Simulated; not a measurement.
# TiAg: energies, forces and stress near the listed structure

Aim: see how energy, forces, stress and gap of TiAg answer to moves of single atoms, further strains and shifts, distortions that keep the symmetry. Nothing is relaxed unless a step says so.

Method: DFT PBE, scalar-relativistic, plane waves, PAW.

## (1) Starting point

It takes space group P4/nmm (No. 129, tetragonal). Conventional cell: a = 2.904 Å, b = 2.904 Å, c = 8.133 Å, α = 90.00°, β = 90.00°, γ = 90.00°. Ti (site symmetry 4mm) is surrounded by 8 Ti at 2.79 to 2.90 Å and 4 Ag at 2.93 Å. Ag (site symmetry 4mm) has 8 Ag at 2.90 to 2.91 Å and 4 Ti at 2.93 Å as nearest neighbours.

As a file:

```
Ti Ag
1.0
     2.90381    0.00000    0.00000
     0.00000    2.90381    0.00000
     0.00000    0.00000    8.13270
Ti Ag
2 2
Direct
  0.00000 0.50000 0.88349
  0.50000 0.00000 0.11651
  0.00000 0.50000 0.37325
  0.50000 0.00000 0.62675
```

The structure comes from the Materials Project (structure only).

## (2) A distortion that keeps the symmetry

Against the listed cell: strain xx, yy, zz, yz, xz, xy = +3.1, +3.1, +1.6, +0.0, +0.0, +0.0 %; atoms moved by 0.15 Å root mean square, at most 0.18 Å.

Input file input.yaml:

```yaml
crystal:
  lattice:
    - [2.9947886259, 0.0, 0.0]
    - [0.0, 2.9947886259, 0.0]
    - [0.0, 0.0, 8.2655099688]
  atoms:
    - { symbol: Ti, position: [0.0, 0.5, 0.9051063645] }
    - { symbol: Ti, position: [0.5, 0.0, 0.0948936355] }
    - { symbol: Ag, position: [0.0, 0.5, 0.3878463464] }
    - { symbol: Ag, position: [0.5, 0.0, 0.6121536536] }
basis:
  ecutwfc: 420
kpoints:
  mp_grid: { grid: [14, 14, 6] }
hamiltonian:
  xc: pbe
scf:
  occupations: { method: gaussian, width: 0.1 }
output:
  forces: true
  stress: true
  eigenvalues: true
```

On the command line:

```sh
> dft run input.yaml --threads 1 --pin off --max-ram 1331MiB --backend cpu --events-out ev --progress --plain --runs-dir out
```

The log of the run:

```text
Warning: RAYON_NUM_THREADS=1 ignored (pool sized by the plan → 1); use --threads N
Engine: dft, x86_64-unknown-linux-gnu
Pseudopotentials: kind: paw
Pseudopotential: Ti, paw, valence charge 12, recommended cutoff 420 eV (normal), Ti.paw
Pseudopotential: Ag, paw, valence charge 19, recommended cutoff 420 eV (normal), Ag.paw
Functional definition: PBE
  parameter kappa = 0.804
  parameter beta = 0.06672455060314922
  exchange = pbe_x(kappa = kappa, mu = beta*pi^2/3)
  correlation = pbe_c(beta = beta)
Crystal: 4 atoms, lattice volume = 74.131 Å³
Basis set: ecut = 420 eV, 1411 PW (Γ), exchange–correlation on 48×48×120 points (8 copies of the dense FFT grid, shifted against one another)
Bands: 38, of which v1, the nominal top of the filled ones, is band 31 counted from 1 (30 counted from 0)
Symmetry: 16 space group operations
Space group: P4/nmm (ITA 129), of the structure as read, at distance tolerance 4.2e-5 Å
k-points: 144 of 1176
Non-local potential: Ti, projectors of the file, l = 0: 3, l = 1: 2, l = 2: 3, l = 3: 1
Non-local potential: Ag, projectors of the file, l = 0: 3, l = 1: 2, l = 2: 2, l = 3: 1
PAW form: soft (Blöchl's): semilocal exchange-correlation on the pseudo side does not see the compensation charge
PAW one-centre angular grid: Ti, 590 points (default); XC on 64 Gauss nodes
PAW one-centre angular grid: Ag, 590 points (default); XC on 64 Gauss nodes
Initial density: superposition of atomic densities (neutral atoms: chi_scale 0, normalization atom), corrected by the library's trained network
Initial wavefunctions: pseudopotential atomic-orbital guess
Functional: x = pbe(κ = 0.804, μ = 0.2195149727645171), c = pbe(β = 0.06672455060314922)
SCF iter   1: F=—  HF=-20180.115723 eV  |F-HF|=—  |Δ(HF+E_count)|=         —  Δρ=6.24e-3  dr2=2.07e-2  ethr=1.77e-3  ⟨swp⟩=3.4  Hψ=16372  notcnv=0
preconditioner: auto → Kerker (q_TF=auto, 2.648 Å⁻¹)  [metal: Δε(μ)=0.003 eV  Ē_g=5.266 eV  σ=0.100 eV  W_gap=0.01  n_scr=26 (ndim 8)  ℏωp=23.6 eV  f_vac=0.000  D(μ)=1.52/eV (n_scr^D=4)]
SCF iter   2: F=—  HF=-20180.116689 eV  |F-HF|=—  |Δ(HF+E_count)|=   9.66e-4  Δρ=3.71e-3  dr2=7.27e-3  ethr=3.35e-5  ⟨swp⟩=1.2  Hψ=6661  notcnv=0
SCF iter   3: F=—  HF=-20180.116939 eV  |F-HF|=—  |Δ(HF+E_count)|=   2.50e-4  Δρ=5.02e-4  dr2=1.66e-4  ethr=1.17e-5  ⟨swp⟩=2.0  Hψ=5827  notcnv=0
SCF iter   4: F=—  HF=-20180.116965 eV  |F-HF|=—  |Δ(HF+E_count)|=   2.60e-5  Δρ=1.70e-4  dr2=1.89e-5  ethr=2.67e-7  ⟨swp⟩=2.5  Hψ=7815  notcnv=0
SCF iter   5: F=—  HF=-20180.116973 eV  |F-HF|=—  |Δ(HF+E_count)|=   7.85e-6  Δρ=5.27e-5  dr2=2.39e-6  ethr=3.04e-8  ⟨swp⟩=2.2  Hψ=8439  notcnv=0
SCF iter   6: F=—  HF=-20180.116973 eV  |F-HF|=—  |Δ(HF+E_count)|=   8.87e-8  Δρ=1.43e-5  dr2=1.29e-7  ethr=3.86e-9  ⟨swp⟩=2.0  Hψ=7052  notcnv=0
SCF iter   7: F=-20180.116973 eV  HF=-20180.116973 eV  |F-HF|=6.87e-9  |Δ(HF+E_count)|=   2.02e-8  Δρ=3.19e-6  dr2=1.24e-8  ethr=1.61e-10  ⟨swp⟩=6.9  Hψ=18035  notcnv=0
SCF 1 converged in 7 iterations: F = -20180.116973 eV  dr2 = 1.24e-8
SCF converged after 7 iterations
Free energy (F): -20180.116973 eV
Harris-Foulkes:  -20180.116973 eV  (|F-HF|=6.87e-9)
Internal energy: -20180.109091 eV  (E = F + TS)
E sigma→0 (E₀):  -20180.113032 eV
Entropy (-TS):   -0.007881 eV (-1.970 meV/atom)
Fermi energy:    14.049403 eV
--- Per-component energies (eV) ---
  E_band       = -894.179114
  E_kinetic    = 1598.132757
  E_local      = -7259.384546  (includes V_loc(G=0)·N_el)
  E_nonlocal   = 175.839619
  E_hartree    = 3234.257145
  E_xc         = -564.213722
  E_vxc        = -713.022156  (∫ρ·V_xc dr)
  E_paw        = -9898.753361  (= ΣΔE_a)
  E_vpaw       = -1164.260138  (= ΣTr[D̂ρ^β])
  E_aug_tail   = 0.000856  (compensation charges beyond the density's cutoff)
  E_ewald      = -7465.987839
  E_smearing   = -0.007881  (= −TS)
  E_closure    = -0.000000  (closes the sum)
  Σ components = -20180.116973   (vs F -20180.116973, Δ=0.00e0)
--- Forces (eV/Å), atoms counted from 1 ---
  atom   1  Ti     0.00000000     0.00000000    -2.61838124
  atom   2  Ti     0.00000000     0.00000000     2.61838124
  atom   3  Ag     0.00000000     0.00000000    -1.06026255
  atom   4  Ag     0.00000000     0.00000000     1.06026255
  max |Σ_I F_I| component: 0.00e0 eV/Å
--- Stress (GPa, compression-positive) ---
       -1.187263       0.000000       0.000000
        0.000000      -1.187263       0.000000
        0.000000       0.000000       2.069100
  P = ⅓ Tr σ = -0.1018 GPa (-1.018 kbar)
--- Band table (eV; the first three rows and the last of 144) ---
  k-point 0: bands = ["-77.9274", "-77.9106", "-42.9068", "-42.6645", "-41.4387", "-41.3859", "-41.3859", "-41.3500", "-41.3352", "-41.3352", "-19.2978", "-19.1031", "-19.1031", "-18.8513", "-18.7091", "-18.7091", "7.1720", "8.1841", "8.1865", "9.2094", "9.2524", "9.5273", "9.5273", "10.2020", "10.2044", "10.6952", "10.6952", "10.8372", "10.8495", "12.1055", "12.7338", "14.9498", "14.9771", "14.9771", "15.3532", "15.7326", "16.8274", "16.8274"]
  k-point 1: bands = ["-77.9274", "-77.9106", "-42.9068", "-42.6645", "-41.4387", "-41.3859", "-41.3859", "-41.3500", "-41.3352", "-41.3352", "-19.2978", "-19.1031", "-19.1031", "-18.8513", "-18.7091", "-18.7091", "7.2185", "8.1846", "8.1857", "9.0701", "9.2512", "9.5272", "9.5272", "10.0208", "10.2020", "10.6951", "10.6951", "10.8495", "11.2051", "12.1073", "12.7799", "14.9484", "14.9822", "14.9822", "15.2142", "15.7327", "16.8165", "16.8165"]
  k-point 2: bands = ["-77.9274", "-77.9106", "-42.9068", "-42.6645", "-41.4387", "-41.3859", "-41.3859", "-41.3500", "-41.3352", "-41.3352", "-19.2978", "-19.1031", "-19.1031", "-18.8513", "-18.7091", "-18.7091", "7.3298", "8.1789", "8.1857", "8.7851", "9.2487", "9.5270", "9.5270", "9.8869", "10.2021", "10.6951", "10.6951", "10.8494", "11.6971", "12.1109", "12.9494", "14.8399", "14.9456", "14.9924", "14.9924", "15.7329", "16.7947", "16.7947"]
  k-point 143: bands = ["-77.9124", "-77.9124", "-42.7277", "-42.7277", "-41.4469", "-41.4469", "-41.3851", "-41.3851", "-41.3756", "-41.3756", "-19.4432", "-19.4432", "-19.0214", "-19.0214", "-18.8502", "-18.8502", "8.2791", "8.2791", "8.3731", "8.3731", "10.1078", "10.1078", "10.3448", "10.3448", "11.0674", "11.0674", "12.3317", "12.3317", "13.0717", "13.0717", "14.6156", "14.6156", "16.5278", "16.5278", "17.3893", "17.3893", "17.8041", "17.8041"]
```

Run time: 33 s. Hardware: 1 thread of an x86-64 CPU, shared host; peak memory 0.58 GiB.

## (3) A change within the space group

What differs from the listed cell: strain xx, yy, zz, yz, xz, xy = -0.8, -0.8, -6.8, +0.0, +0.0, +0.0 %; atoms moved by 0.25 Å root mean square, at most 0.35 Å.

Input file input.yaml:

```yaml
crystal:
  lattice:
    - [2.8812786074, 0.0, 0.0]
    - [0.0, 2.8812786074, 0.0]
    - [0.0, 0.0, 7.5816309795]
  atoms:
    - { symbol: Ti, position: [0.0, 0.5, 0.8762569756] }
    - { symbol: Ti, position: [0.5, 0.0, 0.1237430244] }
    - { symbol: Ag, position: [0.0, 0.5, 0.4161188498] }
    - { symbol: Ag, position: [0.5, 0.0, 0.5838811502] }
basis:
  ecutwfc: 420
kpoints:
  mp_grid: { grid: [14, 14, 6] }
hamiltonian:
  xc: pbe
scf:
  occupations: { method: gaussian, width: 0.1 }
output:
  forces: true
  stress: true
  eigenvalues: true
```

On the command line:

```sh
> dft run input.yaml --threads 1 --pin off --max-ram 1331MiB --backend cpu --events-out ev --progress --plain --runs-dir out
```

The log of the run:

```text
Warning: RAYON_NUM_THREADS=1 ignored (pool sized by the plan → 1); use --threads N
[... 9 set-up lines as earlier in the session ...]
Crystal: 4 atoms, lattice volume = 62.941 Å³
Basis set: ecut = 420 eV, 1229 PW (Γ), exchange–correlation on 40×40×108 points (8 copies of the dense FFT grid, shifted against one another)
Bands: 38, of which v1, the nominal top of the filled ones, is band 31 counted from 1 (30 counted from 0)
[... 1 set-up line as earlier in the session ...]
Space group: P4/nmm (ITA 129), of the structure as read, at distance tolerance 4.0e-5 Å
k-points: 144 of 1176
[... 8 set-up lines as earlier in the session ...]
SCF iter   1: F=—  HF=-20178.553125 eV  |F-HF|=—  |Δ(HF+E_count)|=         —  Δρ=7.87e-3  dr2=1.19e-1  ethr=1.77e-3  ⟨swp⟩=3.9  Hψ=16439  notcnv=0
preconditioner: auto → Kerker (q_TF=auto, 2.721 Å⁻¹)  [metal: Δε(μ)=0.016 eV  Ē_g=6.004 eV  σ=0.100 eV  W_gap=0.09  n_scr=18 (ndim 8)  ℏωp=25.6 eV  f_vac=0.000  D(μ)=1.28/eV (n_scr^D=4)]
SCF iter   2: F=—  HF=-20178.549976 eV  |F-HF|=—  |Δ(HF+E_count)|=   3.15e-3  Δρ=4.70e-3  dr2=5.80e-2  ethr=1.91e-4  ⟨swp⟩=1.0  Hψ=6624  notcnv=0
SCF iter   3: F=—  HF=-20178.544468 eV  |F-HF|=—  |Δ(HF+E_count)|=   5.51e-3  Δρ=9.19e-4  dr2=3.96e-3  ethr=9.35e-5  ⟨swp⟩=1.9  Hψ=5593  notcnv=0  defer=1
SCF iter   4: F=—  HF=-20178.543925 eV  |F-HF|=—  |Δ(HF+E_count)|=   5.42e-4  Δρ=4.46e-4  dr2=1.10e-4  ethr=6.39e-6  ⟨swp⟩=2.0  Hψ=5991  notcnv=0  defer=1
SCF iter   5: F=—  HF=-20178.543929 eV  |F-HF|=—  |Δ(HF+E_count)|=   3.61e-6  Δρ=8.72e-5  dr2=5.43e-6  ethr=1.78e-7  ⟨swp⟩=2.4  Hψ=7367  notcnv=0  defer=1
SCF iter   6: F=—  HF=-20178.543917 eV  |F-HF|=—  |Δ(HF+E_count)|=   1.15e-5  Δρ=2.07e-5  dr2=2.17e-7  ethr=8.75e-9  ⟨swp⟩=2.1  Hψ=7109  notcnv=0  defer=4
SCF iter   7: F=-20178.543917 eV  HF=-20178.543917 eV  |F-HF|=1.05e-8  |Δ(HF+E_count)|=   4.92e-9  Δρ=6.39e-6  dr2=2.16e-8  ethr=1.61e-10  ⟨swp⟩=7.3  Hψ=19195  notcnv=0
SCF 1 converged in 7 iterations: F = -20178.543917 eV  dr2 = 2.16e-8
SCF converged after 7 iterations
Free energy (F): -20178.543917 eV
Harris-Foulkes:  -20178.543917 eV  (|F-HF|=1.05e-8)
Internal energy: -20178.537930 eV  (E = F + TS)
E sigma→0 (E₀):  -20178.540924 eV
Entropy (-TS):   -0.005987 eV (-1.497 meV/atom)
Fermi energy:    17.359397 eV
--- Per-component energies (eV) ---
  E_band       = -723.750705
  E_kinetic    = 1611.429980
  E_local      = -7646.831893  (includes V_loc(G=0)·N_el)
  E_nonlocal   = 174.096032
  E_hartree    = 3510.986311
  E_xc         = -570.373324
  E_vxc        = -721.560311  (∫ρ·V_xc dr)
  E_paw        = -9898.130294  (= ΣΔE_a)
  E_vpaw       = -1162.869138  (= ΣTr[D̂ρ^β])
  E_aug_tail   = 0.000869  (compensation charges beyond the density's cutoff)
  E_ewald      = -7359.715612
  E_smearing   = -0.005987  (= −TS)
  E_closure    = -0.000000  (closes the sum)
  Σ components = -20178.543917   (vs F -20178.543917, Δ=0.00e0)
--- Forces (eV/Å), atoms counted from 1 ---
  atom   1  Ti     0.00000000     0.00000000    -0.08723595
  atom   2  Ti    -0.00000000     0.00000000     0.08723595
  atom   3  Ag     0.00000000     0.00000000    -6.55429266
  atom   4  Ag    -0.00000000     0.00000000     6.55429266
  max |Σ_I F_I| component: 0.00e0 eV/Å
--- Stress (GPa, compression-positive) ---
       32.382928      -0.000000       0.000000
       -0.000000      32.382928       0.000000
        0.000000       0.000000      23.101122
  P = ⅓ Tr σ = 29.2890 GPa (292.890 kbar)
--- Band table (eV; the first three rows and the last of 144) ---
  k-point 0: bands = ["-75.5207", "-75.3780", "-39.4524", "-39.3134", "-39.1074", "-39.1074", "-39.0504", "-38.7903", "-38.7354", "-38.7354", "-15.8527", "-15.5425", "-15.5425", "-15.4311", "-15.3446", "-15.3446", "8.8097", "9.0288", "9.7855", "11.4658", "11.5302", "11.5302", "11.9109", "12.4527", "13.1583", "13.3353", "13.3353", "14.3249", "14.5166", "15.8650", "16.3043", "17.6033", "18.6125", "18.6125", "19.4556", "19.8979", "20.4130", "20.4130"]
  k-point 1: bands = ["-75.5207", "-75.3780", "-39.4523", "-39.3136", "-39.1073", "-39.1073", "-39.0502", "-38.7904", "-38.7354", "-38.7354", "-15.8526", "-15.5425", "-15.5425", "-15.4312", "-15.3445", "-15.3445", "8.8367", "9.0290", "9.7864", "11.4658", "11.5303", "11.5303", "11.8686", "12.4510", "12.9364", "13.3346", "13.3346", "14.3248", "14.8305", "15.8719", "16.3652", "17.5971", "18.6318", "18.6318", "19.4718", "19.8985", "20.3783", "20.3783"]
  k-point 2: bands = ["-75.5207", "-75.3780", "-39.4521", "-39.3141", "-39.1073", "-39.1073", "-39.0497", "-38.7906", "-38.7354", "-38.7354", "-15.8523", "-15.5425", "-15.5425", "-15.4314", "-15.3445", "-15.3445", "8.8940", "9.0294", "9.7877", "11.4658", "11.5304", "11.5304", "11.7614", "12.4476", "12.6657", "13.3331", "13.3331", "14.3247", "15.2694", "15.8857", "16.5794", "17.5846", "18.6725", "18.6725", "19.5295", "19.8998", "20.2921", "20.3076"]
  k-point 143: bands = ["-75.4368", "-75.4368", "-39.2909", "-39.2909", "-39.2579", "-39.2579", "-38.9071", "-38.9071", "-38.7537", "-38.7537", "-15.9408", "-15.9408", "-15.6215", "-15.6215", "-15.5565", "-15.5565", "9.8918", "9.8918", "10.1966", "10.1966", "12.3964", "12.3964", "12.9617", "12.9617", "13.6776", "13.6776", "15.4650", "15.4650", "16.4781", "16.4781", "17.3430", "17.3430", "19.9064", "19.9064", "21.1533", "21.1533", "21.6053", "21.6053"]
```

It took 26 s on 1 thread of an x86-64 CPU, shared host; peak memory 0.54 GiB.

(Part 1 of 2 ends here.)
